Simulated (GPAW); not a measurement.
As2S:

```
As S
1.0
    -3.50648    3.50648    2.48592
     3.50648   -3.50648    2.48592
     3.50648    3.50648   -2.48592
As S
4 2
Direct
  0.87500 0.12500 0.25000
  0.87500 0.62500 0.75000
  0.37500 0.12500 0.25000
  0.87500 0.12500 0.75000
  0.25000 0.75000 0.50000
  0.50000 0.50000 0.00000
```

The cell comes from a database or a generator and needn't be the stable form of this composition.

```yaml
Program: GPAW 26.7.0
Task: relaxation of cell and atoms
Functional: PBEsol
Potentials_or_basis: PAW data sets generated in the run's folder for this functional
Cutoff: 600 eV
Basis: pw
k_mesh: 5 × 5 × 5
Occupations: fermi-dirac, width 0.05 eV
Spin: no spin polarisation
```

At the start: pressure -3.1 GPa; volume 20.38 Å³/atom.

How do energy, volume and symmetry change on relaxing?

Over 8 steps the energy falls by 8.1 meV/atom and the volume is 19.61 Å³/atom (-3.8 %); space group I4_1/amd (No. 141, to 0.05 Å).

The path:
| step | energy change (eV) | largest force (eV/Å) | pressure (GPa) | volume (Å³) |
| --- | --- | --- | --- | --- |
| 1 | 0.0000 | 0.0000 | -3.11 | 122.26 |
| 2 | -0.0064 | 0.0000 | -2.90 | 121.92 |
| 3 | -0.0459 | 0.0001 | 0.18 | 117.38 |
| 4 | -0.0462 | 0.0001 | 0.03 | 117.57 |
| 5 | -0.0464 | 0.0000 | -0.07 | 117.69 |
| 6 | -0.0473 | 0.0001 | -0.24 | 117.88 |
| 7 | -0.0481 | 0.0001 | -0.28 | 117.88 |
| 8 | -0.0485 | 0.0002 | -0.16 | 117.66 |

Final structure:
```cif
data_structure
_symmetry_space_group_name_H-M 'P 1'
_symmetry_Int_Tables_number 1
_cell_length_a 5.4677
_cell_length_b 5.4677
_cell_length_c 5.4677
_cell_angle_alpha 101.824
_cell_angle_beta 101.824
_cell_angle_gamma 126.171
_cell_volume 117.66
loop_
_atom_site_label
_atom_site_type_symbol
_atom_site_fract_x
_atom_site_fract_y
_atom_site_fract_z
_atom_site_occupancy
As1 As 0.87500 0.12500 0.25000 1
As2 As 0.87500 0.62500 0.75000 1
As3 As 0.37500 0.12500 0.25000 1
As4 As 0.87500 0.12500 0.75000 1
S1 S 0.25000 0.75000 0.50000 1
S2 S 0.50000 0.50000 0.00000 1
```

Caveat: the real-space grid changes only in steps as the cell moves.

Time and hardware: the PBEsol cell relaxation behind this (6 atoms in its input) took 4.6 min of wall time on one thread of Arm Neoverse V1. The host was shared with other jobs.
